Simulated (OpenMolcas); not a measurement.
**Yb³⁺ among point charges: CASSCF and CASPT2 levels and susceptibility**

Aim: the splitting of the states of Yb³⁺ in the field of 6 point charges, its lowest levels with spin-orbit coupling and its magnetic susceptibility.

Program: OpenMolcas 26.06. Level of theory: state-averaged CASSCF and CASPT2, spin-orbit coupling by RASSI with atomic mean-field integrals. These are calculated values, not measurements, unless marked.

### Step 1. What is computed

```
Species                           : Yb³⁺ (ytterbium, Z = 70, 67 electrons)
Basis                             : ANO-RCC-VTZP [8s7p5d3f2g1h], 104 functions
Scalar Hamiltonian                : DKH2, point nucleus
Inactive shells                   : 1s 2s 2p 3s 3p 3d 4s 4p 4d 5s 5p
Active space                      : 13 electrons in 7 orbitals (4f)
Some configurations of this space : 4f13
Orbitals                          : optimised for the highest spin of each parity, averaged over all roots
```

Outer shells as boxes (Hund's rule):

4f13
```
4f [↑↓][↑↓][↑↓][↑↓][↑↓][↑↓][↑ ]
```

The ion sits among 6 point charges of -1 e arranged as an octahedron (Oh), 2.89 Å from the ion.

Each step is its own input file, run in one work folder so that later steps find the files of earlier ones. Labels, J, g values, rates, χT and fits are worked out afterwards by a script from the matrices that RASSI stores. The input lists half of the charges; inversion (Group=XYZ) makes the rest.

### Step 2. GATEWAY and SEWARD: basis and integrals

File a.inp:

```
&GATEWAY
Coord
1

Yb 0.0 0.0 0.0
Basis=ANO-RCC-VTZP
Group=XYZ
NoMove
AngMom=0.0 0.0 0.0
AMFI
XField
3 Angstrom 0
2.890000 0.000000 0.000000 -1.000000
0.000000 2.890000 0.000000 -1.000000
0.000000 0.000000 2.890000 -1.000000
&SEWARD
```

Started as:

```console
$ OMP_NUM_THREADS=1 MOLCAS_MEM=2252 MOLCAS_PROJECT=a pymolcas a.inp > a.log
```

Output:

```text
Basis set label: YB.ANO-RCC...8S7P5D3F2G1H.

      Electronic valence basis set:
      ------------------
      Associated Effective Charge  70.000000 au
      Associated Actual Charge     70.000000 au
      Nuclear Model: Point charge

      Shell  nPrim  nBasis  Cartesian Spherical Contaminant
         s      25       8        X
         p      22       7        X
         d      15       5                 X
         f      11       3                 X
         g       4       2                 X
         h       2       1                 X
                  Relativistic Douglas-Kroll-Hess integrals:
                    - DKH order of Hamiltonian: 2
                    - DKH order of Properties : 0
                  Atomic mean-field integrals
```

### Step 3. Reference wave functions, doublets of odd parity, 7 roots

File a.inp:

```
&RASSCF
FileOrb=start.orb
Symmetry=2
Spin=2
nActEl=13 0 0
Inactive=15 12
Ras2=0 7
CIRoot=7 7 1
SDav=7
CIMx=300
Iter=120 100
PrWF=0.3
OrbListing=Nothing
MaxOrb=0
>>> COPY $Project.JobIph JOB001
```

start.orb holds the contracted functions of the basis, ordered by shell, or the orbitals of the step before.

Output, cut to the lines that bear on the results:

```text
[...]
      Number of active orbitals                  7
[...]
      Spin quantum number                      0.5
[...]
      Active orbitals                            0   7
[...]
      Number of CSFs                             7
      Number of root(s) required                 7
[...]
      Convergence after 17 iterations
[...]
      Natural orbitals and occupation numbers for root  1
      sym 2:   2.000000   2.000000   2.000000   2.000000   1.000000   2.000000   2.000000
      Natural orbitals and occupation numbers for root  2
      sym 2:   2.000000   2.000000   1.000000   2.000000   2.000000   2.000000   2.000000
      Natural orbitals and occupation numbers for root  3
      sym 2:   2.000000   2.000000   2.000000   1.000000   2.000000   2.000000   2.000000
::    RASSCF root number  1 Total energy: -14048.36723165
::    RASSCF root number  2 Total energy: -14048.36723165
::    RASSCF root number  3 Total energy: -14048.36723165
::    RASSCF root number  4 Total energy: -14048.36698584
::    RASSCF root number  5 Total energy: -14048.36698584
::    RASSCF root number  6 Total energy: -14048.36698584
::    RASSCF root number  7 Total energy: -14048.36672924
```

### Step 4. RASSI: spin-orbit coupling between the states

File a.inp:

```
&RASSI
NrOfJobIphs=1 7
1 2 3 4 5 6 7
IphNames
JOB001
EJob
SpinOrbit
DIPRint=1.0
SOCoupling=1000.0
Subsets=2
Property=9
'ANGMOM' 1 'ANGMOM' 2 'ANGMOM' 3 'MLTPL  1' 1 'MLTPL  1' 2 'MLTPL  1' 3
'AMFI' 1 'AMFI' 2 'AMFI' 3
SOProperty=3
'ANGMOM' 1 'ANGMOM' 2 'ANGMOM' 3
```

Output, cut to the lines that bear on the results:

```text
SPIN-FREE ENERGIES:
  (Shifted by EMIN (a.u.) =     -14048.3672316508)
 SF State       Relative EMIN(au)   Rel lowest level(eV)    D:o, cm**(-1)      L_eff
     1             0.0000000000        0.0000000000              0.0000         3.0
     2             0.0000000000        0.0000000000              0.0000         3.0
     3             0.0000000000        0.0000000000              0.0000         3.0
     4             0.0002458069        0.0066887452             53.9484         3.0
     5             0.0002458069        0.0066887452             53.9484         3.0
     6             0.0002458069        0.0066887452             53.9484         3.0
     7             0.0005024139        0.0136713774            110.2671         3.0
     Dipole printing threshold changed to   1.00000000E+00
Eigenvalues of complex Hamiltonian:
   -----------------------------------
  (Shifted by EMIN (a.u.) =     -14048.3672316508)
 SO State       Relative EMIN(au)   Rel lowest level(eV)    D:o, cm**(-1)     J-value
     1            -0.0201192021        0.0000000000              0.0000         2.8
     2            -0.0201192021        0.0000000000              0.0000         2.8
     3            -0.0199581038        0.0043837083             35.3570         2.7
     4            -0.0199581038        0.0043837083             35.3570         2.7
     5            -0.0199581038        0.0043837094             35.3570         2.9
     6            -0.0199581038        0.0043837094             35.3570         2.9
     7            -0.0197184966        0.0109037533             87.9447         2.8
     8            -0.0197184966        0.0109037533             87.9447         2.8
     9             0.0269112230        1.2797630628          10321.9852         2.2
    10             0.0269112229        1.2797630617          10321.9852         1.8
    11             0.0269112230        1.2797630628          10321.9852         2.2
[...]
```

These steps: 3.7 s of run time, 1 thread of Arm Neoverse V2, shared host.

Spin-free states, with their symmetry labels:

```tsv
state	degeneracy	E (cm-1)	free-ion L (%)
2T1	3	0	F (100)
2T2	3	54	F (100)
2A2	1	110	F (100)
```

With spin-orbit coupling:

```
E (cm-1)  Degeneracy  Label  2S+1     J  abs mJ (%)               g
     0.0           2     Γ6     2  3.50    1/2 (58)  2.67 2.67 2.67
    35.4           4     Γ8     2  3.50    3/2 (37)                
    87.9           2     Γ7     2  3.50    5/2 (75)  3.43 3.43 3.43
   10322           4     Γ8     2  2.50    1/2 (50)                
   10379           2     Γ7     2  2.50    3/2 (83)  1.42 1.42 1.42
```

Principal g values are given for doublets only; a zero marks a field direction without first-order Zeeman splitting.

Powder χT (cm³ K/mol): 0.82 at 2 K, 1.04 at 5 K, 1.41 at 10 K, 1.94 at 20 K, 2.41 at 50 K, 2.53 at 100 K, 2.55 at 150 K, 2.56 at 200 K, 2.57 at 250 K, 2.57 at 300 K.

Stevens parameters of the J = 7/2 multiplet, 88 cm⁻¹ wide (cm⁻¹): B40 = -4.550e-02, B44 = -2.275e-01, B60 = 5.719e-05, B64 = -1.201e-03.

Orbitals of the lowest block (energies include the constant potential of the surroundings):

```tsv
shell	space	energy (hartree)	mean occupation	⟨r²⟩ (bohr²)
1s	inactive	-2261.7684	2.000	0.000497
2s	inactive	-388.4118	2.000	0.00812
2p	inactive	-343.3204	6.000	0.00664
3s	inactive	-89.7936	2.000	0.0534
3p	inactive	-75.8511	6.000	0.0538
3d	inactive	-58.3182	10.000	0.0451
4s	inactive	-18.8471	2.000	0.269
4p	inactive	-14.1517	6.000	0.305
4d	inactive	-7.7439	10.000	0.365
4f	RAS2		13.000	0.665
5s	inactive	-2.4946	2.000	1.65
5p	inactive	-1.2638	6.000	2.23
```

### Step 5. CASPT2: IPEA 0.25, imaginary shift 0.1 (closed shells correlated: 5s 5p)

File a.inp:

```
>>> COPY JOB001 $Project.JobIph
&CASPT2
Multistate=7 1 2 3 4 5 6 7
NoMult
Frozen=14 9
IPEA=0.25
Imaginary=0.1
MaxIter=60
WThr=0.0 0.3 0.05
PrWF=0.5
NoMix
```

Output:

```text
Orbital specifications:
      -----------------------

      Symmetry species                           1   2
                                                ag  au
      Frozen orbitals                           14   9
      Inactive orbitals                          1   3
      Active orbitals                            0   7
      Secondary orbitals                        36  34
      Deleted orbitals                           0   0
      Number of basis functions                 51  53
Type of calculation                        SS-CASPT2
      Fock operator                              state-specific
      IPEA shift                                 0.25
      Real shift                                 0.00
      Imaginary shift                            0.10
      The input orbitals will be transformed to quasi-canonical
Reference energy:      -14048.3672316508
      E2 (Non-variational):      -1.0110937316
      Shift correction:          -0.0002411197
      E2 (Variational):          -1.0113348512
      Total energy:          -14049.3785665020
      Residual norm:              0.0000000571
      Reference weight:           0.88492
      Contributions to the CASPT2 correlation energy
      Active & Virtual Only:         -0.5265559635
      One Inactive Excited:          -0.3196129078
      Two Inactive Excited:          -0.1649248602
Reference energy:      -14048.3672316508
      E2 (Non-variational):      -1.0110850416
      Shift correction:          -0.0002410169
      E2 (Variational):          -1.0113260585
      Total energy:          -14049.3785577093
      Residual norm:              0.0000000528
      Reference weight:           0.88493
      Contributions to the CASPT2 correlation energy
      Active & Virtual Only:         -0.5265465335
      One Inactive Excited:          -0.3196071364
      Two Inactive Excited:          -0.1649313716
::    CASPT2 Root  1     Total energy: -14049.37856650
::    CASPT2 Root  2     Total energy: -14049.37855771
::    CASPT2 Root  3     Total energy: -14049.37855773
::    CASPT2 Root  4     Total energy: -14049.37820150
::    CASPT2 Root  5     Total energy: -14049.37820891
::    CASPT2 Root  6     Total energy: -14049.37820435
::    CASPT2 Root  7     Total energy: -14049.37760284
```

This run took 3 s in all on 1 thread of Arm Neoverse V2, shared host.

SS-CASPT2: lowest energy less the reference's lowest, -1.0113 hartree; reference weights 0.885.

Spin-free states, with their symmetry labels:

```tsv
state	degeneracy	E (cm-1)	free-ion L (%)
2T1	3	0	F (100)
2T2	3	78	F (100)
2A2	1	210	F (100)
```

With spin-orbit coupling:

```csv
E (cm-1),Degeneracy,Label,2S+1,J,abs mJ (%),g
0,2,Γ6,2,3.50,1/2 (58),2.67 2.67 2.67
51,4,Γ8,2,3.50,3/2 (37),
160,2,Γ7,2,3.50,5/2 (75),3.42 3.42 3.42
10330,4,Γ8,2,2.50,1/2 (50),
10440,2,Γ7,2,2.50,3/2 (83),1.42 1.42 1.42
```

Powder χT (cm³ K/mol): 0.77 at 2 K, 0.93 at 5 K, 1.19 at 10 K, 1.66 at 20 K, 2.25 at 50 K, 2.45 at 100 K, 2.51 at 150 K, 2.54 at 200 K, 2.55 at 250 K, 2.56 at 300 K.

### Step 6. The methods side by side

A. CASSCF
B. SS-CASPT2, IPEA 0.25, imaginary shift 0.1 (closed shells correlated: 5s 5p)

```tsv
method	ground state	first state of that spin (cm-1)	first gap with spin-orbit (cm-1)	χT at 300 K
A	2T1	2T2 53.95	35.4	2.57
B	2T1	2T2 78.07	50.8	2.56
```

### Step 7. Results

```
                                            quantity                                                                        value
                                              method  SS-CASPT2, IPEA 0.25, imaginary shift 0.1 (closed shells correlated: 5s 5p)
                              spin-free ground state                                              2T1, 3-fold in its orbital part
first state of the same spin within the active space                                                             2T2 at 78.1 cm⁻¹
                                        lowest level                                              2-fold Γ6, g = 2.67, 2.67, 2.67
                                          next level                                                                    50.8 cm⁻¹
                                         χT at 300 K                                                               2.56 cm³ K/mol
                           effective moment at 300 K                                                                      4.52 μB
```

Cost by method:

```tsv
method	time of its own steps	time with the reference
A. CASSCF	3.7 s	3.7 s
B. SS-CASPT2, IPEA 0.25, imaginary shift 0.1, +5s 5p	3 s	6.8 s
```

Times are of one thread on a shared host.

The spin-free ground state (2T1) comes to 100 % from free-ion F terms and keeps the highest spin of the shell. This is an electrostatic model: the charges have no orbitals.
